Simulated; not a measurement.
# H2Br+ (singlet): one geometry, many settings

What do other methods and options give for H2Br+ (singlet) at this geometry, and how long do they take?

Computed with an electronic-structure code, Gaussian basis. Level: the settings change from run to run.

6 further runs of the same task are left out: 2 that didn't finish, 4 set aside as unsound or not needed. Runs told in other sessions of the task aren't counted.

### Step 1. The system

The geometry is a PBE0/def2-TZVP stationary point (not a proven minimum). No spin-orbit coupling is included. The filled d shell of Br may be among the frozen orbitals whatever the setting's name suggests.

3 atoms, charge 1, spin multiplicity 1.

Atoms are counted from 1 here; the program's logs count them from 0.

Bond lengths: Br1–H2 1.447 Å, Br1–H3 1.447 Å. Angles: H2–Br1–H3 92.5°.

Coordinates:

```
Br    0.0000   -0.0246    0.0000
H     0.0000    0.9758   -1.0458
H     0.0000    0.9758    1.0458
```

### Step 2. CCSD on UHF/cc-pVDZ

Input file in.yaml:

```yaml
crystal:
  periodic: [false, false, false]
  atoms:
    - {symbol: Br, position_ang: [0.000000, -0.024617, 0.000000]}
    - {symbol: H, position_ang: [0.000000, 0.975758, -1.045847]}
    - {symbol: H, position_ang: [0.000000, 0.975758, 1.045847]}
basis:
  gaussian: {orbitals: cc-pVDZ}
total_charge: 1
magnetization: {spin_polarized: true, initial_magnetization: 0}
correlation: {method: ccsd, electrons: all}
scf: {omitted_lower_state_checks: [cluster_reference]}
output: {forces: true}
```

The run is started by

```console
$ dft run in.yaml --threads 1 --pin off --events-out ev --progress --plain --max-ram 2393MiB
```

The log of the run, shortened:

```text
Functional definition: HF
  name "HF"
  cite "Fock, Z. Phys. 61, 126 (1930) doi:10.1007/BF01340294"
  parent pbe
[...]
403 factors; integrals over basis functions are off by at most 8.4e-4 eV
[...]
mean field -70020.14772603 eV, -2573.1929675709 hartree, gradient 9.3e-6 eV, S^2 0.000000; 0 other end points of the search recorded, 0 dependent functions left out
reference -70020.14772603 eV, -2573.1929675709 hartree; 18, 18 occupied and 19, 19 virtual orbitals, 403 factors
second order -4.18652201 eV of doubles, -0.00000000 eV of singles
cycle   1  -4.51727682 eV  change   -3.3e-1 eV  update   4.2e-2
[...]
cycle   8  -4.66021552 eV  change    3.0e-6 eV  update   2.6e-6
[...]
Total energy: -70024.80794155 eV, -2573.3642273323 hartree
Atom 0 at     0.000000    -0.024617     0.000000 Å, force     0.000000     0.133721     0.000000 eV/Å
Atom 1 at     0.000000     0.975758    -1.045847 Å, force    -0.000000    -0.066860     0.027277 eV/Å
Atom 2 at     0.000000     0.975758     1.045847 Å, force    -0.000000    -0.066860    -0.027277 eV/Å
Dipole moment:    -0.000000     0.425808     0.000000 e Å
Checks for a lower state left out: cluster_reference
```

It took 3.6 s on 1 thread of Arm Neoverse V2, shared host.

From the report: ⟨S²⟩ of the determinant 0.000 (pure singlet: 0.00); correlation -4.6602 eV; T1 0.004; largest double amplitude 0.06.

### Step 3. MP2 on UHF/cc-pVDZ

in.yaml, as its differences from that of step 2:

```diff
@@ -10,4 +10,3 @@
 magnetization: {spin_polarized: true, initial_magnetization: 0}
-correlation: {method: ccsd, electrons: all}
-scf: {omitted_lower_state_checks: [cluster_reference]}
-output: {forces: true}
+correlation: {method: mp2, electrons: all}
+scf: {lower_state_search: full}
```

Same command.

The log of the run:

```text
Functional definition: HF
  name "HF"
  cite "Fock, Z. Phys. 61, 126 (1930) doi:10.1007/BF01340294"
  parent pbe
  exchange = exact_x
  correlation = 0
403 factors; integrals over basis functions are off by at most 8.4e-4 eV
mean field evaluation 1: about -70019.3671 eV, gradient 1.0e1 eV
mean field evaluation 2: about -70019.3687 eV, gradient 1.0e1 eV
mean field evaluation 4: about -70020.1395 eV, gradient 8.0e-1 eV
mean field evaluation 8: about -70020.1477 eV, gradient 9.6e-7 eV
mean field -70020.14772603 eV, -2573.1929675709 hartree, gradient 9.3e-6 eV, S^2 0.000000; 0 other end points of the search recorded, 0 dependent functions left out
reference -70020.14772603 eV, -2573.1929675709 hartree; 18, 18 occupied and 19, 19 virtual orbitals, 403 factors
second order -4.18652201 eV of doubles, -0.00000000 eV of singles
Total energy: -70024.33424804 eV, -2573.3468194169 hartree
```

Wall time 0.33 s (1 thread of Arm Neoverse V2, shared host).

From the report: ⟨S²⟩ of the determinant 0.000 (pure singlet: 0.00).

### Step 4. CASCI(2,2)/def2-SVP

Input file in.yaml:

```yaml
crystal:
  periodic: [false, false, false]
  atoms:
    - {symbol: Br, position_ang: [0.000000, -0.024617, 0.000000]}
    - {symbol: H, position_ang: [0.000000, 0.975758, -1.045847]}
    - {symbol: H, position_ang: [0.000000, 0.975758, 1.045847]}
basis:
  gaussian: {orbitals: def2-SVP}
total_charge: 1
correlation: {active_space: {window: {electrons: 2, orbitals: 2}, fixed_orbitals: true}}
```

The command is unchanged.

The log of the run:

```text
Functional definition: HF
  name "HF"
  cite "Fock, Z. Phys. 61, 126 (1930) doi:10.1007/BF01340294"
  parent pbe
  exchange = exact_x
  correlation = 0
412 factors; integrals over basis functions are off by at most 7.1e-4 eV
mean field evaluation 1: about -70011.6127 eV, gradient 1.6e1 eV
mean field evaluation 2: about -70011.6184 eV, gradient 1.6e1 eV
mean field evaluation 4: about -70012.3947 eV, gradient 1.5e0 eV
mean field evaluation 8: about -70012.4072 eV, gradient 1.5e-5 eV
mean field -70012.40715155 eV, -2572.9085067054 hartree, gradient 1.9e-6 eV, S^2 0.000000; 0 other end points of the search recorded, 0 dependent functions left out
reference -70012.40715155 eV, -2572.9085067054 hartree; 18, 18 occupied and 24, 24 virtual orbitals, 412 factors
state -70012.41191105 eV, -2572.9086816140 hartree
Total energy: -70012.41191105 eV, -2572.9086816140 hartree
```

Run time: 0.18 s. Hardware: 1 thread of Arm Neoverse V2, shared host.

From the report: 2 determinants; active occupations 2.00, 0.00.

### Step 5. CCSDT(Q)/B on RHF/cc-pVDZ

Input file in.yaml:

```yaml
crystal:
  periodic: [false, false, false]
  atoms:
    - {symbol: Br, position_ang: [0.000000, -0.024617, 0.000000]}
    - {symbol: H, position_ang: [0.000000, 0.975758, -1.045847]}
    - {symbol: H, position_ang: [0.000000, 0.975758, 1.045847]}
basis:
  gaussian: {orbitals: cc-pVDZ, point_charges: [{charge: 1.00, position_ang: [2.625, 0.540, 0.999]}]}
total_charge: 1
magnetization: {spin_polarized: false}
hamiltonian: {pseudopotentials: {relativity: none}}
correlation: {method: ccsdt_q_b, electrons: outside_noble_gas}
output: {forces: true}
```

Same command.

The log of the run, shortened:

```text
Functional definition: HF
  name "HF"
  cite "Fock, Z. Phys. 61, 126 (1930) doi:10.1007/BF01340294"
  parent pbe
[...]
704 factors; integrals over basis functions are off by at most 2.5e-7 eV
[...]
mean field -70015.64052168 eV, -2573.0273308661 hartree, gradient 1.9e-6 eV, S^2 0.000000; 0 other end points of the search recorded, 0 dependent functions left out
14 core orbitals not correlated: weight in the atoms' cores, before any rotation towards them, 1.000 or more for the frozen orbitals, at most 0.000 for the correlated occupied ones
reference -70015.64052168 eV, -2573.0273308661 hartree; 4, 4 occupied and 19, 19 virtual orbitals, 704 factors
second order -3.56422944 eV of doubles, -0.00000000 eV of singles
cycle   1  -3.96333250 eV  change   -4.0e-1 eV  update   4.7e-2
[...]
cycle  11  -4.18332108 eV  change   -3.1e-7 eV  update   2.3e-7
perturbative correction -0.00549426 eV, -0.0002019105 hartree
[...]
Total energy: -70019.82933703 eV, -2573.1812669909 hartree
Atom 0 at     0.000000    -0.024617     0.000000 Å, force    -0.376666    -0.326289    -0.047004 eV/Å
Atom 1 at     0.000000     0.975758    -1.045847 Å, force    -0.146568     0.193044    -0.314788 eV/Å
Atom 2 at     0.000000     0.975758     1.045847 Å, force    -0.613158     0.178344     0.115212 eV/Å
Dipole moment:    -0.157256     0.408109    -0.091662 e Å
```

Wall time 5.5 s (1 thread of Arm Neoverse V2, shared host).

From the report: correlation -4.1888 eV; T1 0.007; largest double amplitude 0.06.

### Step 6. CCSDT(Q) on RHF/cc-pVDZ

Input file in.yaml:

```yaml
crystal:
  periodic: [false, false, false]
  atoms:
    - {symbol: Br, position_ang: [0.000000, -0.024617, 0.000000]}
    - {symbol: H, position_ang: [0.000000, 0.975758, -1.045847]}
    - {symbol: H, position_ang: [0.000000, 0.975758, 1.045847]}
basis:
  gaussian: {orbitals: cc-pVDZ}
total_charge: 1
magnetization: {spin_polarized: false}
correlation: {method: ccsdt_q, electrons: valence}
output: {forces: true}
```

Same command.

The log of the run, shortened:

```text
Functional definition: HF
  name "HF"
  cite "Fock, Z. Phys. 61, 126 (1930) doi:10.1007/BF01340294"
  parent pbe
[...]
704 factors; integrals over basis functions are off by at most 2.5e-7 eV
[...]
mean field -70020.14776754 eV, -2573.1929690963 hartree, gradient 1.5e-6 eV, S^2 0.000000; 0 other end points of the search recorded, 0 dependent functions left out
9 core orbitals not correlated: weight in the atoms' cores, before any rotation towards them, 1.000 or more for the frozen orbitals, at most 0.000 for the correlated occupied ones
reference -70020.14776754 eV, -2573.1929690963 hartree; 9, 9 occupied and 19, 19 virtual orbitals, 704 factors
second order -3.95210613 eV of doubles, -0.00000000 eV of singles
cycle   1  -4.31280290 eV  change   -3.6e-1 eV  update   4.8e-2
[...]
cycle  11  -4.54651416 eV  change   -2.5e-7 eV  update   1.9e-7
perturbative correction -0.00532169 eV, -0.0001955685 hartree
[...]
Total energy: -70024.69960339 eV, -2573.3602459783 hartree
Atom 0 at     0.000000    -0.024617     0.000000 Å, force     0.000000     0.028773    -0.000000 eV/Å
Atom 1 at     0.000000     0.975758    -1.045847 Å, force    -0.000000    -0.014386    -0.013948 eV/Å
Atom 2 at     0.000000     0.975758     1.045847 Å, force    -0.000000    -0.014386     0.013948 eV/Å
Dipole moment:    -0.000000     0.423996     0.000000 e Å
```

It took 52 s on 1 thread of Arm Neoverse V2, shared host; peak memory 0.44 GiB.

From the report: correlation -4.5518 eV; T1 0.005; largest double amplitude 0.06.

### Step 7. All runs side by side

```
                                            level         correlated  functions  energy (eV)    time
                              CCSD on UHF/cc-pVDZ                all         37  -70024.8079   3.6 s
                               MP2 on UHF/cc-pVDZ                all         37  -70024.3342  0.33 s
                              CASCI(2,2)/def2-SVP                            42  -70012.4119  0.18 s
CCSDT(Q)/B on RHF/cc-pVDZ (beside a point charge)  outside noble gas         37  -70019.8293   5.5 s
                          CCSDT(Q) on RHF/cc-pVDZ            valence         37  -70024.6996    52 s
```

### Step 8. Results

| quantity | value |
| --- | --- |
| runs | 5 |
| quickest | CASCI(2,2)/def2-SVP, 0.18 s |
| slowest | CCSDT(Q) on RHF/cc-pVDZ, 52 s |

Total energies in different bases, with other cores or another treatment of relativity can't be set against each other. «valence» and «outside noble gas» are the program's key words; the logs give how many orbitals each freezes, and for Ga to Kr the 3d shell needn't follow the word's plain sense. CCSDT(Q) on RHF/cc-pVDZ took 286 times as long as CASCI(2,2)/def2-SVP; the jobs differ in more than the method.
